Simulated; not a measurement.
# Hf: stress in a strained cell

Aim: deform Hf (zz strain of +2 %) and compute stress, forces and field gradients with LAPW, PAW and all-electron datasets made for the crystal.

Computed with an electronic-structure code (DFT PBEsol, scalar-relativistic, unless a step's input says otherwise).

## Step 1: The starting structure

Symmetry: Im-3m, No. 229, cubic system. The conventional cell has a = 3.610 Å, b = 3.610 Å, c = 3.610 Å, α = 90.00°, β = 90.00°, γ = 90.00°. Hf (site symmetry m-3m) is surrounded by 8 Hf at 3.13 Å.

Coordinates:

```cif
data_structure
_symmetry_space_group_name_H-M 'P 1'
_symmetry_Int_Tables_number 1
_cell_length_a 3.1264
_cell_length_b 3.1264
_cell_length_c 3.1264
_cell_angle_alpha 109.471
_cell_angle_beta 109.471
_cell_angle_gamma 109.471
_cell_volume 23.52
loop_
_atom_site_label
_atom_site_type_symbol
_atom_site_fract_x
_atom_site_fract_y
_atom_site_fract_z
_atom_site_occupancy
Hf1 Hf 0.00000 0.00000 0.00000 1
```

## Step 2: The deformed structure

Space group Im-3m before, I4/mmm after.

## Step 3: Full-potential LAPW

Input file input.yaml:

```yaml
crystal:
  lattice:
    - [-1.805, 1.805, 1.8411]
    - [1.805, -1.805, 1.8411]
    - [1.805, 1.805, -1.8411]
  atoms:
    - { symbol: Hf, position: [0.0, 0.0, 0.0] }
kpoints:
  mp_grid: { grid: [16, 16, 16] }
  band_path:
    path:
      - [0.0, 0.0, 0.0]
      - [0.0, 0.0, 0.5]
      - [0.25, 0.25, 0.25]
      - [0.0, 0.5, 0.0]
      - [0.0, 0.0, 0.0]
      - [0.5, 0.5, -0.5]
      - [0.4902921953, 0.5097078047, -0.4902921953]
      - [-0.4902921953, 0.4902921953, 0.4902921953]
      - [0.0, 0.0, 0.0]
    npoints: 5
scf:
  occupations: { method: fermi_dirac, width: 0.08 }
hamiltonian:
  xc: pbesol
  pseudopotentials: { kind: all_electron, lapw: { basis_error: 0.001 } }
output:
  forces: true
  stress: true
  eigenvalues: true
```

On the command line:

```bash
$ dft run input.yaml --threads 1 --pin off --max-ram 3072MiB --backend cpu --events-out ev --progress --plain --runs-dir out
```

Output, cut to the lines that bear on the results:

```text
LAPW: plane waves up to 7.417 Å⁻¹, error target 1.0e-3 eV per atom; small_component_spin mean_spin; Hf in spheres of 1.574 Å, 36 of its electrons in bands, Dirac shells []
[...]
Pseudopotentials: kind: all_electron
Pseudopotential: Hf, LAPW, valence charge 36, Koelling and Harmon's equation, gaussian nucleus
Functional definition: PBEsol
[...]
Crystal: 1 atoms, lattice volume = 23.993 Å³
Basis set: ecut = 209.58349244438435 eV, 177 PW (Γ), exchange–correlation at level 2
Bands: 22, of which v1, the nominal top of the filled ones, is band 18 counted from 1 (17 counted from 0)
Symmetry: 16 space group operations
Space group: I4/mmm (ITA 139), of the structure as read, at distance tolerance 2.9e-5 Å
k-points: 349 of 4096
[...]
SCF iter   1: F=—  HF=-410126.815297 eV  |F-HF|=—  |Δ(HF+E_count)|=         —  Δρ=2.01e-2  dr2=8.86e-2  ethr=2.45e-4  ⟨swp⟩=2.8  Hψ=48615  notcnv=0
[...]
SCF iter   8: F=-410126.691000 eV  HF=-410126.691000 eV  |F-HF|=3.78e-9  |Δ(HF+E_count)|=   4.95e-8  Δρ=9.88e-6  dr2=1.39e-8  ethr=2.11e-9  ⟨swp⟩=2.0  Hψ=23235  notcnv=0
[...]
NSCF: frozen V_eff on 41 k-points
SCF converged after 8 iterations
Free energy (F): -410126.691000 eV
[...]
E sigma→0 (E₀):  -410126.668342 eV
Entropy (-TS):   -0.045316 eV (-45.316 meV/atom)
Fermi energy:    18.237513 eV
[...]
--- Forces (eV/Å), atoms counted from 1 ---
  atom   1  Hf     0.00000000    -0.00000000     0.00000000
[...]
--- Stress (GPa, compression-positive) ---
      -10.580125       0.000000       0.000000
        0.000000     -10.580125      -0.000000
        0.000000      -0.000000      -9.709879
  P = ⅓ Tr σ = -10.2900 GPa (-102.900 kbar)
--- Band table (eV; the first three rows and the last of 349) ---
  k-point 0: bands = ["-182.7448", "-182.7447", "-182.7445", "-182.7428", "-182.7428", "-43.4809", "-11.7998", "-11.7993", "-11.7993", "6.5371", "6.5376", "6.5376", "6.5931", "6.5964", "6.5964", "6.6206", "11.4243", "19.6108", "19.6108", "19.8091", "22.1304", "22.4029"]
[...]
```

It took 30 s on 1 thread of Arm Neoverse V2, shared host; peak memory 0.51 GiB.

This run gives: pressure -10.29 GPa; no gap.

## Step 4: Frozen-core PAW

Input file input.yaml:

```yaml
crystal:
  lattice:
    - [-1.805, 1.805, 1.8411]
    - [1.805, -1.805, 1.8411]
    - [1.805, 1.805, -1.8411]
  atoms:
    - { symbol: Hf, position: [0.0, 0.0, 0.0] }
kpoints:
  mp_grid: { grid: [16, 16, 16] }
scf:
  occupations: { method: fermi_dirac, width: 0.08 }
hamiltonian:
  xc: pbesol
  pseudopotentials: { kind: paw }
output:
  forces: true
  stress: true
  eigenvalues: true
  efg: { contact_densities: true }
```

On the command line:

```bash
$ dft run input.yaml --threads 1 --pin off --max-ram 3072MiB --backend cpu --events-out ev --progress --plain --runs-dir out
```

Output, cut to the lines that bear on the results:

```text
Hf: output.efg is read without spin–orbit coupling, which moves field gradients at and beside such atoms by some per cent and up to a factor of two; PAW files take it under magnetization.noncollinear and magnetization.spin_orbit
[...]
Pseudopotentials: kind: paw
Pseudopotential: Hf, paw, valence charge 26, recommended cutoff 420 eV (normal)
[... 1 set-up line as earlier in the session ...]
[...]
Crystal: 1 atoms, lattice volume = 23.993 Å³
Basis set: ecut = 420 eV, 459 PW (Γ), exchange–correlation on 48×48×48 points (8 copies of the dense FFT grid, shifted against one another)
Bands: 17, of which v1, the nominal top of the filled ones, is band 13 counted from 1 (12 counted from 0)
[... 2 set-up lines as earlier in the session ...]
k-points: 349 of 4096
[...]
SCF converged after 6 iterations
Free energy (F): -15597.784337 eV
[...]
E sigma→0 (E₀):  -15597.761676 eV
Entropy (-TS):   -0.045322 eV (-45.322 meV/atom)
Fermi energy:    17.942099 eV
[...]
--- Forces (eV/Å), atoms counted from 1 ---
  atom   1  Hf     0.00000000     0.00000000     0.00000000
[...]
--- Stress (GPa, compression-positive) ---
      -10.595829       0.000000       0.000000
        0.000000     -10.595829       0.000000
        0.000000       0.000000      -9.724532
  P = ⅓ Tr σ = -10.3054 GPa (-103.054 kbar)
--- PAW observables at the nuclei: V_zz in 10²¹ V/m², potentials from the cell's mean, atoms counted from 1 ---
  atom   1  Hf V_zz =    +0.149994   η = 0.0000   by run symmetry: allowed
            electrostatic potential = -14181.789235 V   contact ρ = 7519125.265893 e/Å³
--- Band table (eV; the first three rows and the last of 349) ---
  k-point 0: bands = ["-43.7716", "-12.0940", "-12.0936", "-12.0936", "6.2516", "6.2521", "6.2521", "6.3078", "6.3111", "6.3111", "6.3350", "11.1298", "19.3157", "19.3157", "19.5140", "21.8356", "22.1080"]
[...]
```

Run time: 6.7 s. Hardware: 1 thread of Arm Neoverse V2, shared host; peak memory 0.45 GiB.

Result: pressure -10.31 GPa; no gap; Vzz Hf 0.15 (η = 0.00) (10²¹ V/m²).

## Step 5: Datasets made for this crystal

input.yaml: that of step 4 with these lines changed.

```diff
@@ -13,3 +13,3 @@
   xc: pbesol
-  pseudopotentials: { kind: paw }
+  pseudopotentials: { kind: all_electron, datasets: crystal }
 output:
```

On the command line:

```bash
$ dft run input.yaml --threads 1 --pin off --max-ram 3072MiB --backend cpu --events-out ev --progress --plain --runs-dir out
```

Output, cut to the lines that bear on the results:

```text
[...]
band count auto-derived: 18 (N_el = 26.0; filled up to band 13; 17 by the electrons, moments and atoms)
Hf: output.efg is read without spin–orbit coupling, which moves field gradients at and beside such atoms by some per cent and up to a factor of two; PAW files take it under magnetization.noncollinear and magnetization.spin_orbit
[...]
[... 1 set-up line as earlier in the session ...]
Pseudopotential: Hf, paw, valence charge 26, recommended cutoff 400 eV (normal), Koelling and Harmon's equation, gaussian nucleus
[... 1 set-up line as earlier in the session ...]
[...]
Crystal: 1 atoms, lattice volume = 23.993 Å³
Basis set: ecut = 400 eV, 431 PW (Γ), exchange–correlation on 48×48×48 points (8 copies of the dense FFT grid, shifted against one another)
Bands: 18, of which v1, the nominal top of the filled ones, is band 13 counted from 1 (12 counted from 0)
[... 1 set-up line as earlier in the session ...]
[...]
Fermi energy:    18.237515 eV
[...]
  The terms above E_closure are by the made datasets' own strengths, without shells solved beside the bands.
--- Forces (eV/Å), atoms counted from 1 ---
  atom   1  Hf     0.00000000     0.00000000     0.00000000
[...]
--- Stress (GPa, compression-positive) ---
      -10.581827       0.000000      -0.000000
        0.000000     -10.581827       0.000000
        0.000000      -0.000000      -9.711184
  P = ⅓ Tr σ = -10.2916 GPa (-102.916 kbar)
--- PAW observables at the nuclei: V_zz in 10²¹ V/m², potentials from the cell's mean, atoms counted from 1 ---
  atom   1  Hf V_zz =    +0.158449   η = 0.0000   by run symmetry: allowed
            electrostatic potential = -14179.085180 V   contact ρ = 7515612.694377 e/Å³
--- Band table (eV; the first three rows and the last of 349) ---
  k-point 0: bands = ["-43.4808", "-11.7997", "-11.7993", "-11.7993", "6.5372", "6.5377", "6.5377", "6.5932", "6.5965", "6.5965", "6.6206", "11.4243", "19.6108", "19.6108", "19.8091", "22.1305"]
[...]
```

It took 23 s on 1 thread of Arm Neoverse V2, shared host; peak memory 0.75 GiB.

Result: pressure -10.29 GPa; no gap; Vzz Hf 0.16 (η = 0.00) (10²¹ V/m²).

## Step 6: Side by side

Stress (GPa, compression positive):

```tsv
method	xx	yy	zz	yz	xz	xy
LAPW	-10.58	-10.58	-9.71	0.00	0.00	0.00
PAW	-10.60	-10.60	-9.72	0.00	0.00	0.00
crystal datasets	-10.58	-10.58	-9.71	0.00	0.00	0.00
```

| method | pressure (GPa) | Vzz Hf (10²¹ V/m²) | SCF cycles, all passes |
| --- | --- | --- | --- |
| LAPW | -10.29 | – | 8 |
| PAW | -10.31 | 0.15 | 6 |
| crystal datasets | -10.29 | 0.16 | 9 |

## Step 7: Results

| quantity | value |
| --- | --- |
| pressure | LAPW -10.29, PAW -10.31, crystal datasets -10.29 GPa |
| largest shear or deviatoric stress (LAPW) | 0.58 GPa |

The largest part of the stress beyond the pressure is 0.58 GPa in size, in the zz component. No run of the undeformed cell stands beside it, so the pressure holds what the given cell had before the change. PAW: stress within 0.02 GPa of LAPW. Crystal datasets: stress within 0.01 GPa of LAPW. Spin-orbit coupling is left out, though the cell holds Hf; in elements this heavy it can shift bands and gaps by tenths of an eV.
